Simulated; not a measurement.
# HgTe: stress in a strained cell

Aim: deform HgTe (equal xx and yy strain of +3 %) and compute stress, forces and field gradients with LAPW, PAW and all-electron datasets made for the crystal.

Program: an electronic-structure code. Level of theory: DFT PBE, scalar-relativistic. These are calculated values, not measurements.

## Step 1: The structure to begin with

The structure is cubic, space group Fm-3m (No. 225). The conventional cell has a = 5.843 Å, b = 5.843 Å, c = 5.843 Å, α = 90.00°, β = 90.00°, γ = 90.00°. Hg (site symmetry m-3m) is surrounded by 6 Te at 2.92 Å. Around Te (site symmetry m-3m) lie 6 Hg at 2.92 Å.

Coordinates:

```cif
data_structure
_symmetry_space_group_name_H-M 'Fm-3m'
_symmetry_Int_Tables_number 225
_cell_length_a 5.8430
_cell_length_b 5.8430
_cell_length_c 5.8430
_cell_angle_alpha 90.000
_cell_angle_beta 90.000
_cell_angle_gamma 90.000
_cell_volume 199.48
loop_
_atom_site_label
_atom_site_type_symbol
_atom_site_symmetry_multiplicity
_atom_site_Wyckoff_symbol
_atom_site_fract_x
_atom_site_fract_y
_atom_site_fract_z
_atom_site_occupancy
Hg1 Hg 4 a 0.00000 0.00000 0.00000 1
Te1 Te 4 b 0.50000 0.00000 0.00000 1
```

The file gives the conventional cell by its symmetry; the runs use the cell typed in the input.

Atoms are numbered in the order of the input: Hg1, Te2.

## Step 2: The deformed structure

Space group Fm-3m before, I4/mmm after.

## Step 3: All-electron LAPW

File input.yaml:

```yaml
crystal:
  lattice:
    - [0.0, 3.009145, 2.9215]
    - [3.009145, 0.0, 2.9215]
    - [3.009145, 3.009145, 0.0]
  atoms:
    - { symbol: Hg, position: [0.0, 0.0, 0.0] }
    - { symbol: Te, position: [0.5, 0.5, 0.5] }
kpoints:
  mp_grid: { grid: [10, 10, 10] }
  band_path:
    path:
      - [0.0, 0.0, 0.0]
      - [0.0, 0.5, 0.5]
      - [0.25, 0.75, 0.5]
      - [0.0, 0.5, 0.0]
      - [0.0, 0.0, 0.0]
      - [0.5, 0.5, 0.0]
      - [0.3826125, 0.6173875, 0.0]
      - [-0.3826125, 0.3826125, 0.0]
      - [0.0, 0.0, 0.0]
    npoints: 5
scf:
  occupations: { method: fermi_dirac, width: 0.08 }
hamiltonian:
  xc: pbe
  pseudopotentials: { kind: all_electron, lapw: { basis_error: 0.001 } }
output:
  forces: true
  stress: true
  eigenvalues: true
```

On the command line:

```
$ dft run input.yaml --threads 1 --pin off --max-ram 3072MiB --backend cpu --events-out ev --progress --plain --runs-dir out
```

Standard output, shortened:

```text
LAPW: plane waves up to 7.809 Å⁻¹, error target 1.0e-3 eV per atom; small_component_spin mean_spin; Te in spheres of 1.436 Å, 24 of its electrons in bands, Dirac shells []; Hg in spheres of 1.485 Å, 34 of its electrons in bands, Dirac shells []
[...]
Pseudopotentials: kind: all_electron
Pseudopotential: Hg, LAPW, valence charge 34, Koelling and Harmon's equation, gaussian nucleus
Pseudopotential: Te, LAPW, valence charge 24, Koelling and Harmon's equation, gaussian nucleus
Functional definition: PBE
[...]
Crystal: 2 atoms, lattice volume = 52.908 Å³
Basis set: ecut = 232.35158527713872 eV, 411 PW (Γ), exchange–correlation at level 2
Bands: 35, of which v1, the nominal top of the filled ones, is band 29 counted from 1 (28 counted from 0)
Symmetry: 16 space group operations
Space group: I4/mmm (ITA 139), of the structure as read, at distance tolerance 3.8e-5 Å
k-points: 102 of 1000
[...]
SCF iter   1: F=—  HF=-718714.401004 eV  |F-HF|=—  |Δ(HF+E_count)|=         —  Δρ=1.80e-2  dr2=3.31e-1  ethr=5.69e-4  ⟨swp⟩=2.6  Hψ=22100  notcnv=0
[...]
SCF iter  10: F=-718714.193326 eV  HF=-718714.193326 eV  |F-HF|=1.80e-8  |Δ(HF+E_count)|=   1.51e-7  Δρ=6.15e-6  dr2=3.15e-8  ethr=4.31e-10  ⟨swp⟩=3.0  Hψ=10699  notcnv=0
[...]
NSCF: frozen V_eff on 41 k-points
SCF converged after 10 iterations
Free energy (F): -718714.193326 eV
[...]
E sigma→0 (E₀):  -718714.185203 eV
Entropy (-TS):   -0.016247 eV (-8.123 meV/atom)
Fermi energy:    15.076190 eV
[...]
--- Forces (eV/Å), atoms counted from 1 ---
  atom   1  Hg    -0.00000000     0.00000000     0.00000000
  atom   2  Te     0.00000000    -0.00000000     0.00000000
[...]
--- Stress (GPa, compression-positive) ---
        4.436635       0.000000       0.000000
        0.000000       4.436635      -0.000000
        0.000000      -0.000000       7.546400
  P = ⅓ Tr σ = 5.4732 GPa (54.732 kbar)
--- Band table (eV; the first three rows and the last of 102) ---
[...]
```

Wall time 41 s (1 thread of Arm Neoverse V2, shared host); peak memory 0.55 GiB.

Result: pressure 5.47 GPa; no gap.

## Step 4: Frozen-core PAW

File input.yaml:

```yaml
crystal:
  lattice:
    - [0.0, 3.009145, 2.9215]
    - [3.009145, 0.0, 2.9215]
    - [3.009145, 3.009145, 0.0]
  atoms:
    - { symbol: Hg, position: [0.0, 0.0, 0.0] }
    - { symbol: Te, position: [0.5, 0.5, 0.5] }
kpoints:
  mp_grid: { grid: [10, 10, 10] }
scf:
  occupations: { method: fermi_dirac, width: 0.08 }
hamiltonian:
  xc: pbe
  pseudopotentials: { kind: paw }
output:
  forces: true
  stress: true
  eigenvalues: true
  efg: { contact_densities: true }
  write_density: true
  write_potential: true
  elf: true
  volumetric_format: npy
```

On the command line:

```
$ dft run input.yaml --threads 1 --pin off --max-ram 3072MiB --backend cpu --events-out ev --progress --plain --runs-dir out
```

Standard output, shortened:

```text
Te, Hg: output.efg is read without spin–orbit coupling, which moves field gradients at and beside such atoms by some per cent and up to a factor of two; PAW files take it under magnetization.noncollinear and magnetization.spin_orbit
[...]
Pseudopotentials: kind: paw
Pseudopotential: Hg, paw, valence charge 20, recommended cutoff 420 eV (normal)
Pseudopotential: Te, paw, valence charge 16, recommended cutoff 420 eV (normal)
[... 1 set-up line as earlier in the session ...]
[...]
Crystal: 2 atoms, lattice volume = 52.908 Å³
Basis set: ecut = 420 eV, 1017 PW (Γ), exchange–correlation on 60×60×60 points (8 copies of the dense FFT grid, shifted against one another)
Bands: 22, of which v1, the nominal top of the filled ones, is band 18 counted from 1 (17 counted from 0)
[... 2 set-up lines as earlier in the session ...]
k-points: 102 of 1000
[...]
Free energy (F): -20793.384708 eV
[...]
E sigma→0 (E₀):  -20793.376584 eV
Entropy (-TS):   -0.016248 eV (-8.124 meV/atom)
Fermi energy:    12.392384 eV
[...]
--- Forces (eV/Å), atoms counted from 1 ---
  atom   1  Hg     0.00000000     0.00000000     0.00000000
  atom   2  Te     0.00000000     0.00000000     0.00000000
[...]
--- Stress (GPa, compression-positive) ---
        4.435115       0.000000       0.000000
        0.000000       4.435115       0.000000
        0.000000       0.000000       7.550834
  P = ⅓ Tr σ = 5.4737 GPa (54.737 kbar)
--- PAW observables at the nuclei: V_zz in 10²¹ V/m², potentials from the cell's mean, atoms counted from 1 ---
  atom   1  Hg V_zz =    -3.772016   η = 0.0000   by run symmetry: allowed
            electrostatic potential = -16792.861099 V   contact ρ = 14129370.185158 e/Å³
  atom   2  Te V_zz =    +4.916514   η = 0.0000   by run symmetry: allowed
            electrostatic potential = -8651.940684 V   contact ρ = 1468757.537667 e/Å³
--- Band table (eV; the first three rows and the last of 102) ---
[... band rows left out ...]
[...]
```

It took 8.4 s on 1 thread of Arm Neoverse V2, shared host; peak memory 0.46 GiB.

This run gives: pressure 5.47 GPa; no gap; Vzz Hg1 -3.77 (η = 0.00), Te2 4.92 (η = 0.00) (10²¹ V/m²).

The fields are shown in the conventional cell of this run's space group, carried over from its grid by interpolation.

Density in a lattice plane of the grid's cell (edges 4.26 and 5.84 Å, at 0.000 of the third edge), which holds Hg and Te.

Ten even steps from '0' (0.02 e/Å³) to '9' (17.42 e/Å³):
```
763100000000000136
321000000000000012
100000000000000000
000000000000000000
000000000000000000
000000000000000000
000000000000000000
210000000000000001
752000000000000025
984100000000000148
752000000000000025
210000000000000001
000000000000000000
000000000000000000
000000000000000000
000000000000000000
100000000000000000
321000000000000012
763100000000000136
985200000000000258
```
Columns run along the first of these edges and rows up along the second, over one cell in 18 and 20 even steps from the bottom left corner. Atoms in the plane (fractional): Hg at (0.00, 0.00), Te at (0.00, 0.50).

ELF in the same plane.

Ten even steps from '0' (0.02) to '9' (0.79):
```
876543210001234567
665432210001223456
444332100000123344
333221000000012233
444321000000012344
777653100000135677
566676310001367666
234667520002576643
002567631013676520
201467631013676410
002567631013676520
234667520002576643
566676310001367666
777653100000135677
444321000000012344
333221000000012233
444332100000123344
665432210001223456
876543210001234567
986543210001234568
```
Columns run along the first of these edges and rows up along the second, over one cell in 18 and 20 even steps from the bottom left corner. Atoms in the plane (fractional): Hg at (0.00, 0.00), Te at (0.00, 0.50).

Both are smooth fields of the valence electrons: close to the nuclei they are not physical.

Maxima of ELF outside the ion cores: 0.60 beside Te, off the lines to its neighbours, 1.2 Å from Te; 0.57 on the Te–Hg line, 1.2 Å from Te.

## Step 5: Datasets made for this crystal

Edit input.yaml of step 4 so:

```diff
@@ -14,3 +14,3 @@
   xc: pbe
-  pseudopotentials: { kind: paw }
+  pseudopotentials: { kind: all_electron, datasets: crystal }
 output:
@@ -20,5 +20 @@
   efg: { contact_densities: true }
-  write_density: true
-  write_potential: true
-  elf: true
-  volumetric_format: npy
```

On the command line:

```
$ dft run input.yaml --threads 1 --pin off --max-ram 3072MiB --backend cpu --events-out ev --progress --plain --runs-dir out
```

Standard output, shortened:

```text
[...]
Te, Hg: output.efg is read without spin–orbit coupling, which moves field gradients at and beside such atoms by some per cent and up to a factor of two; PAW files take it under magnetization.noncollinear and magnetization.spin_orbit
[...]
[... 1 set-up line as earlier in the session ...]
Pseudopotential: Hg, paw, valence charge 20, recommended cutoff 260 eV (normal), Koelling and Harmon's equation, gaussian nucleus
Pseudopotential: Te, paw, valence charge 16, recommended cutoff 260 eV (normal), Koelling and Harmon's equation, gaussian nucleus
[... 1 set-up line as earlier in the session ...]
[...]
Crystal: 2 atoms, lattice volume = 52.908 Å³
Basis set: ecut = 260 eV, 531 PW (Γ), exchange–correlation on 48×48×48 points (8 copies of the dense FFT grid, shifted against one another)
Bands: 13, of which v1, the nominal top of the filled ones, is band 9 counted from 1 (8 counted from 0)
[... 1 set-up line as earlier in the session ...]
[...]
  atom   1  Hg     0.00000000     0.00000000     0.00000000
  atom   2  Te     0.00000000     0.00000000     0.00000000
[...]
--- Stress (GPa, compression-positive) ---
        4.435638       0.000000       0.000000
        0.000000       4.435638       0.000000
        0.000000       0.000000       7.546207
  P = ⅓ Tr σ = 5.4725 GPa (54.725 kbar)
  It holds what live shells' own plane waves past their cutoff add
--- PAW observables at the nuclei: V_zz in 10²¹ V/m², potentials from the cell's mean, atoms counted from 1 ---
  atom   1  Hg V_zz =    -3.715577   η = 0.0000   by run symmetry: allowed
            electrostatic potential = -16792.782939 V   contact ρ = 14120649.299495 e/Å³
  atom   2  Te V_zz =    +4.807018   η = 0.0000   by run symmetry: allowed
            electrostatic potential = -8651.913143 V   contact ρ = 1468598.785436 e/Å³
--- Band table (eV; the first three rows and the last of 102) ---
  k-point 0: bands = ["2.5382", "8.0891", "8.1347", "8.1472", "8.1472", "8.2182", "14.1165", "14.3343", "14.3343", "14.4599", "22.7610"]
[...]
```

It took 11 s on 1 thread of Arm Neoverse V2, shared host; peak memory 0.55 GiB.

Read from it: pressure 5.47 GPa; no gap; Vzz Hg1 -3.72 (η = 0.00), Te2 4.81 (η = 0.00) (10²¹ V/m²).

## Step 6: Side by side

Stress (GPa, compression positive):

```csv
method,xx,yy,zz,yz,xz,xy
LAPW,4.44,4.44,7.55,0.00,0.00,0.00
PAW,4.44,4.44,7.55,0.00,0.00,0.00
crystal datasets,4.44,4.44,7.55,0.00,0.00,0.00
```

```
          method  pressure (GPa)  Vzz Hg1 (10²¹ V/m²)  Vzz Te2 (10²¹ V/m²)  SCF cycles, all passes
            LAPW            5.47                    –                    –                      10
             PAW            5.47                -3.77                 4.92                       6
crystal datasets            5.47                -3.72                 4.81                       9
```

## Step 7: Outcome

| quantity | value |
| --- | --- |
| pressure | LAPW 5.47, PAW 5.47, crystal datasets 5.47 GPa |
| largest shear or deviatoric stress (LAPW) | 2.07 GPa |

The largest part of the stress beyond the pressure is 2.07 GPa in size, in the zz component; the atoms are carried along and not relaxed. No run of the undeformed cell stands beside it, so the pressure holds what the given cell had before the change. PAW: stress within 0.01 GPa of LAPW. Crystal datasets: stress within 0.01 GPa of LAPW. Spin-orbit coupling is left out, though the cell holds Hg; in elements this heavy it can shift bands and gaps by tenths of an eV.
